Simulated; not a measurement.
A run of the program:

File input.yaml:

```yaml
crystal:
  lattice:
    - [4.09054, 0.0, 0.0]
    - [0.0, 4.09054, 0.0]
    - [0.0, 0.0, 4.09054]
  atoms:
    - { symbol: Sb, position: [0.5039, 0.491924, 0.492227] }
    - { symbol: Rb, position: [-0.00948, -0.0052, -0.001441] }
    - { symbol: O, position: [0.005869, 0.494033, 0.497329] }
    - { symbol: O, position: [0.513466, -0.002954, 0.496043] }
    - { symbol: O, position: [0.489976, 0.489273, 0.000399] }
hamiltonian:
  xc: pbe
  pseudopotentials: { kind: paw }
kpoints:
  mp_grid: { grid: [7, 7, 7] }
scf:
  occupations: { method: fermi_dirac, width: 0.05 }
output:
  forces: true
  stress: true
  eigenvalues: true
```

Potentials or basis: built-in PAW.

Command:

```console
$ dft run input.yaml --threads 2 --pin off --max-ram 5120MiB --backend cpu --events-out ev --progress --plain --runs-dir out
```

Hardware: 2 threads of Arm Neoverse V2, with other jobs on the host.

Task: Estimate the wall time of this run.

Result: Wall time 12 s on 2 threads of Arm Neoverse V2, on a shared host, peak memory 0.55 GiB. Counts: scf iterations 6, plane waves 1357, k points 172, bands 26.
